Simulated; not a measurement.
# SiGePH+ (doublet): correlated methods under varied settings

Aim: run SiGePH+ (doublet) at one geometry under a spread of methods and options, and see what each costs and gives.

Method: the settings change from run to run; program: unnamed code, Gaussian basis.

19 further runs of the same task are left out: 8 that didn't finish, 11 set aside as unsound or not needed. Runs told in other sessions of the task aren't counted.

## 1. The geometry

The geometry is a PBE0/def2-TZVP stationary point (not a proven minimum) of the parent state, kept for this charge and spin. No spin-orbit coupling is included. The filled d shell of Ge may be among the frozen orbitals whatever the setting's name suggests.

4 atoms, charge 1, spin multiplicity 2.

Atoms are counted from 1 here; the program's logs count them from 0.

Bond lengths: P1–Ge2 2.209 Å, P1–Si3 2.127 Å, P1–H4 1.421 Å, Ge2–Si3 2.572 Å. Angles: Ge2–P1–Si3 72.7°, Ge2–P1–H4 146.5°, Si3–P1–H4 140.8°, P1–Ge2–Si3 52.2°, P1–Si3–Ge2 55.1°.

Coordinates:

```
P     0.0000    1.0385    0.9386
Ge    0.0000   -0.0752   -0.9697
Si    0.0000   -1.0338    1.4168
H     0.0000    2.3135    1.5661
```

## 2. CCSD on ROHF/cc-pVDZ

in.yaml reads:

```yaml
crystal:
  periodic: [false, false, false]
  atoms:
    - {symbol: P, position_ang: [0.000000, 1.038496, 0.938563]}
    - {symbol: Ge, position_ang: [0.000000, -0.075212, -0.969708]}
    - {symbol: Si, position_ang: [0.000000, -1.033791, 1.416756]}
    - {symbol: H, position_ang: [0.000000, 2.313484, 1.566064]}
basis:
  gaussian: {orbitals: cc-pVDZ}
total_charge: 1
magnetization: {spin_polarized: false, initial_magnetization: 1}
correlation: {method: ccsd, electrons: valence}
```

On the command line:

```bash
dft run in.yaml --threads 1 --pin off --events-out ev --progress --plain --max-ram 2393MiB
```

The log of the run (excerpt; [...] marks lines left out):

```text
Functional definition: HF
  name "HF"
  cite "Fock, Z. Phys. 61, 126 (1930) doi:10.1007/BF01340294"
  parent pbe
[...]
748 factors; integrals over basis functions are off by at most 1.3e-3 eV
[...]
mean field -73614.34795246 eV, -2705.2773896556 hartree, gradient 2.7e-6 eV, S^2 0.750000; 12 other end points of the search recorded, 0 dependent functions left out
[...]
determinant -73614.34795246 eV, -2705.2773896556 hartree, with singles and doubles -73622.74167388 eV, -2705.5858532284 hartree
determinant -73613.07277464 eV, -2705.2305277351 hartree, with singles and doubles -73621.68387579 eV, -2705.5469798656 hartree
determinant -73612.79557130 eV, -2705.2203407005 hartree, with singles and doubles -73620.87608736 eV, -2705.5172941885 hartree
determinant -73611.56238808 eV, -2705.1750220528 hartree, with singles and doubles -73620.02051055 eV, -2705.4858523204 hartree
determinant -73611.46078857 eV, -2705.1712883399 hartree, with singles and doubles -73619.96025595 eV, -2705.4836380047 hartree
determinant -73611.25963945 eV, -2705.1638962461 hartree, with singles and doubles -73619.99729178 eV, -2705.4849990465 hartree
determinant -73611.14331699 eV, -2705.1596214743 hartree, with singles and doubles -73619.79526560 eV, -2705.4775747212 hartree
19 core orbitals not correlated: weight in the atoms' cores, before any rotation towards them, 1.000 or more for the frozen orbitals, at most 0.000 for the correlated occupied ones
reference -73614.34795246 eV, -2705.2773896556 hartree; 12, 11 occupied and 37, 38 virtual orbitals, 748 factors
second order -7.36455811 eV of doubles, -0.08140322 eV of singles
cycle   1  -8.39314086 eV  change    5.8e-4 eV  update   1.3e-3
[...]
cycle  10  -8.39321799 eV  change   -3.9e-6 eV  update   3.7e-6
Total energy: -73622.74117045 eV, -2705.5858347276 hartree
```

Run time: 44 s. Hardware: 1 thread of Arm Neoverse N1, shared host.

From the report: correlation -8.3932 eV; T1 0.019; largest double amplitude 0.07.

## 3. BCCD(T) on ROHF/cc-pVDZ

Edit in.yaml of step 2 so:

```diff
@@ -11,2 +11,3 @@
 magnetization: {spin_polarized: false, initial_magnetization: 1}
-correlation: {method: ccsd, electrons: valence}
+correlation: {method: bccd_t, electrons: outside_noble_gas}
+scf: {lower_state_search: light}
```

The command is unchanged.

The log of the run (excerpt; [...] marks lines left out):

```text
Functional definition: HF
  name "HF"
  cite "Fock, Z. Phys. 61, 126 (1930) doi:10.1007/BF01340294"
  parent pbe
[...]
748 factors; integrals over basis functions are off by at most 1.3e-3 eV
[...]
mean field -73614.34795246 eV, -2705.2773896556 hartree, gradient 2.7e-6 eV, S^2 0.750000; 12 other end points of the search recorded, 0 dependent functions left out
[...]
determinant -73614.34795246 eV, -2705.2773896556 hartree, with singles and doubles -73622.27566536 eV, -2705.5687277311 hartree
determinant -73613.07277464 eV, -2705.2305277351 hartree, with singles and doubles -73621.21769775 eV, -2705.5298481386 hartree
determinant -73612.79557130 eV, -2705.2203407005 hartree, with singles and doubles -73620.40621284 eV, -2705.5000266181 hartree
determinant -73611.56238808 eV, -2705.1750220528 hartree, with singles and doubles -73619.54928753 eV, -2705.4685351939 hartree
determinant -73611.46078857 eV, -2705.1712883399 hartree, with singles and doubles -73619.50121892 eV, -2705.4667687053 hartree
determinant -73611.25963945 eV, -2705.1638962461 hartree, with singles and doubles -73619.53087965 eV, -2705.4678587169 hartree
determinant -73611.14331699 eV, -2705.1596214743 hartree, with singles and doubles -73619.33471606 eV, -2705.4606498380 hartree
24 core orbitals not correlated: weight in the atoms' cores, before any rotation towards them, 0.999 or more for the frozen orbitals, at most 0.000 for the correlated occupied ones
reference -73614.34795246 eV, -2705.2773896556 hartree; 7, 6 occupied and 37, 38 virtual orbitals, 748 factors
second order -6.88385057 eV of doubles, -0.08037165 eV of singles
cycle   1  -7.91428277 eV  change    1.3e-2 eV  update   7.5e-3
[...]
cycle  12  -7.91342681 eV  change    9.0e-6 eV  update   1.2e-5
perturbative correction -0.43998430 eV, -0.0161691248 hartree
Total energy: -73622.70136356 eV, -2705.5843718517 hartree
```

Wall time 34 s (1 thread of Arm Neoverse N1, shared host).

From the report: correlation -8.3534 eV; largest double amplitude 0.06.

## 4. CCSD(T) on UHF/def2-SVP

in.yaml reads:

```yaml
crystal:
  periodic: [false, false, false]
  atoms:
    - {symbol: P, position_ang: [0.000000, 1.038496, 0.938563]}
    - {symbol: Ge, position_ang: [0.000000, -0.075212, -0.969708]}
    - {symbol: Si, position_ang: [0.000000, -1.033791, 1.416756]}
    - {symbol: H, position_ang: [0.000000, 2.313484, 1.566064]}
basis:
  gaussian: {orbitals: def2-SVP, point_charges: [{charge: -0.50, position_ang: [2.829, 0.043, 0.141]}]}
total_charge: 1
magnetization: {spin_polarized: true, initial_magnetization: 1}
correlation: {method: ccsd_t, electrons: outside_noble_gas}
```

The command is unchanged.

The log of the run (excerpt; [...] marks lines left out):

```text
Functional definition: HF
  name "HF"
  cite "Fock, Z. Phys. 61, 126 (1930) doi:10.1007/BF01340294"
  parent pbe
[...]
690 factors; integrals over basis functions are off by at most 1.0e-3 eV
[...]
mean field -73604.93479556 eV, -2704.9314625203 hartree, gradient 5.4e-6 eV, S^2 0.814666; 13 other end points of the search recorded, 0 dependent functions left out
determinant -73604.93479556 eV, -2704.9314625203 hartree, with singles and doubles -73612.63934849 eV, -2705.2145996178 hartree
determinant -73603.71749151 eV, -2704.8867274214 hartree, with singles and doubles -73611.60288150 eV, -2705.1765101585 hartree
determinant -73603.62768248 eV, -2704.8834270005 hartree, with singles and doubles -73611.09180851 eV, -2705.1577285727 hartree
determinant -73602.22025438 eV, -2704.8317049717 hartree, with singles and doubles -73609.19285546 eV, -2705.0879433352 hartree
determinant -73602.09601211 eV, -2704.8271391524 hartree, with singles and doubles -73609.11824962 eV, -2705.0852016213 hartree
24 core orbitals not correlated: weight in the atoms' cores, before any rotation towards them, 1.000 or more for the frozen orbitals, at most 0.000 for the correlated occupied ones
reference -73604.93479556 eV, -2704.9314625203 hartree; 7, 6 occupied and 42, 43 virtual orbitals, 690 factors
second order -6.65035249 eV of doubles, -0.00000000 eV of singles
cycle   1  -7.70462677 eV  change   -7.4e-5 eV  update   1.3e-3
[...]
cycle   8  -7.70494519 eV  change    1.1e-5 eV  update   1.4e-5
perturbative correction -0.42120899 eV, -0.0154791449 hartree
Total energy: -73613.06094974 eV, -2705.2300931783 hartree
```

It took 38 s on 1 thread of Arm Neoverse N1, shared host.

From the report: ⟨S²⟩ of the determinant 0.815 (pure doublet: 0.75); correlation -8.1262 eV; T1 0.027; largest double amplitude 0.09.

## 5. BCCD(T) on UHF/def2-SVP

Edit in.yaml of step 4 so:

```diff
@@ -8,5 +8,7 @@
 basis:
-  gaussian: {orbitals: def2-SVP, point_charges: [{charge: -0.50, position_ang: [2.829, 0.043, 0.141]}]}
+  gaussian: {orbitals: def2-SVP}
 total_charge: 1
 magnetization: {spin_polarized: true, initial_magnetization: 1}
-correlation: {method: ccsd_t, electrons: outside_noble_gas}
+correlation: {method: bccd_t, electrons: outside_noble_gas, diis_vectors: 2}
+scf: {lower_state_search: light}
+output: {forces: true}
```

Launched as before.

The log of the run (excerpt; [...] marks lines left out):

```text
Functional definition: HF
  name "HF"
  cite "Fock, Z. Phys. 61, 126 (1930) doi:10.1007/BF01340294"
  parent pbe
[...]
693 factors; integrals over basis functions are off by at most 1.1e-3 eV
[...]
mean field -73602.63861831 eV, -2704.8470795627 hartree, gradient 3.5e-6 eV, S^2 0.814359; 13 other end points of the search recorded, 0 dependent functions left out
determinant -73602.63861831 eV, -2704.8470795627 hartree, with singles and doubles -73610.34839783 eV, -2705.1304087339 hartree
determinant -73601.40477544 eV, -2704.8017366736 hartree, with singles and doubles -73609.30223010 eV, -2705.0919627793 hartree
determinant -73600.98602583 eV, -2704.7863479093 hartree, with singles and doubles -73608.49323899 eV, -2705.0622329041 hartree
determinant -73600.36440931 eV, -2704.7635039234 hartree, with singles and doubles -73607.59404995 eV, -2705.0291883163 hartree
[...]
24 core orbitals not correlated: weight in the atoms' cores, before any rotation towards them, 1.000 or more for the frozen orbitals, at most 0.000 for the correlated occupied ones
reference -73602.63861831 eV, -2704.8470795627 hartree; 7, 6 occupied and 42, 43 virtual orbitals, 693 factors
second order -6.65993883 eV of doubles, -0.00000000 eV of singles
cycle   1  -7.68791585 eV  change    2.2e-2 eV  update   9.5e-3
[...]
cycle  29  -7.68817021 eV  change   -8.4e-8 eV  update   5.5e-7
perturbative correction -0.44797855 eV, -0.0164629081 hartree
[...]
Total energy: -73610.77476708 eV, -2705.1460775149 hartree
Atom 0 at     0.000000     1.038496     0.938563 Å, force     0.000000     1.290542     1.055113 eV/Å
Atom 1 at     0.000000    -0.075212    -0.969708 Å, force    -0.000000    -0.375764    -1.559297 eV/Å
Atom 2 at     0.000000    -1.033791     1.416756 Å, force    -0.000000    -0.791698     0.632810 eV/Å
Atom 3 at     0.000000     2.313484     1.566064 Å, force     0.000000    -0.123081    -0.128625 eV/Å
Dipole moment:     0.000000     0.145803     0.404712 e Å
```

Wall time 56 s (1 thread of Arm Neoverse N1, shared host); peak memory 0.35 GiB.

From the report: ⟨S²⟩ of the determinant 0.814 (pure doublet: 0.75); correlation -8.1361 eV; largest double amplitude 0.06.

## 6. BCCD(T)/cc-pVDZ

in.yaml reads:

```yaml
crystal:
  periodic: [false, false, false]
  atoms:
    - {symbol: P, position_ang: [0.000000, 1.038496, 0.938563]}
    - {symbol: Ge, position_ang: [0.000000, -0.075212, -0.969708]}
    - {symbol: Si, position_ang: [0.000000, -1.033791, 1.416756]}
    - {symbol: H, position_ang: [0.000000, 2.313484, 1.566064]}
basis:
  gaussian: {orbitals: cc-pVDZ, point_charges: [{charge: -1.00, position_ang: [2.591, -0.519, 0.545]}]}
total_charge: 1
magnetization: {spin_polarized: false, initial_magnetization: 1}
hamiltonian: {xc: {name: PBE}}
correlation: {method: bccd_t, electrons: outside_noble_gas}
```

Launched as before.

The log of the run (excerpt; [...] marks lines left out):

```text
Functional definition: PBE
  name "PBE"
  cite "Perdew, Burke & Ernzerhof, Phys. Rev. Lett. 77, 3865 (1996) doi:10.1103/PhysRevLett.77.3865"
  parent pbe
[...]
748 factors; integrals over basis functions are off by at most 1.3e-3 eV
[...]
mean field -73679.46880443 eV, -2707.6705368252 hartree, gradient 6.6e-6 eV, S^2 0.750000; 6 other end points of the search recorded, 0 dependent functions left out
[...]
24 core orbitals not correlated: weight in the atoms' cores, before any rotation towards them, 0.999 or more for the frozen orbitals, at most 0.000 for the correlated occupied ones
reference -73618.68330054 eV, -2705.4367107590 hartree; 7, 6 occupied and 37, 38 virtual orbitals, 748 factors
second order -7.40007196 eV of doubles, -0.47602163 eV of singles
cycle   1  -8.04854932 eV  change   -1.8e-1 eV  update   9.8e-2
[...]
cycle  16  -8.41051103 eV  change    1.5e-6 eV  update   1.5e-5
perturbative correction -0.43710143 eV, -0.0160631811 hartree
Total energy: -73627.53091299 eV, -2705.7618545195 hartree
```

Run time: 24 s. Hardware: 1 thread of Arm Neoverse N1, shared host.

From the report: correlation -8.8476 eV; largest double amplitude 0.06.

## 7. The runs in one table

Where basis and cores are those of an earlier UCCSDT(Q)/cc-pVDZ run (-73622.7813 eV), and the records show the same count of frozen orbitals and kind of state, the miss against it is given; a blank cell means that this couldn't be shown.

| level | correlated | functions | energy (eV) | from UCCSDT(Q) (meV) | time |
| --- | --- | --- | --- | --- | --- |
| CCSD on ROHF/cc-pVDZ | valence | 68 | -73622.7412 |  | 44 s |
| BCCD(T) on ROHF/cc-pVDZ | outside noble gas | 68 | -73622.7014 | 79.9 | 34 s |
| CCSD(T) on UHF/def2-SVP (beside a point charge) | outside noble gas | 73 | -73613.0609 |  | 38 s |
| BCCD(T) on UHF/def2-SVP | outside noble gas | 73 | -73610.7748 |  | 56 s |
| BCCD(T)/cc-pVDZ (beside a point charge, on PBE orbitals) | outside noble gas | 68 | -73627.5309 |  | 24 s |

## 8. Summary of results

| quantity | value |
| --- | --- |
| runs | 5 |
| quickest | BCCD(T)/cc-pVDZ (beside a point charge, on PBE orbitals), 24 s |
| slowest | BCCD(T) on UHF/def2-SVP, 56 s |

What this shows: Total energies in different bases, with other cores or another treatment of relativity can't be set against each other. «valence» and «outside noble gas» are the program's key words; the logs give how many orbitals each freezes, and for Ga to Kr the 3d shell needn't follow the word's plain sense. BCCD(T) on UHF/def2-SVP took 2 times as long as BCCD(T)/cc-pVDZ (beside a point charge, on PBE orbitals); the jobs differ in more than the method.
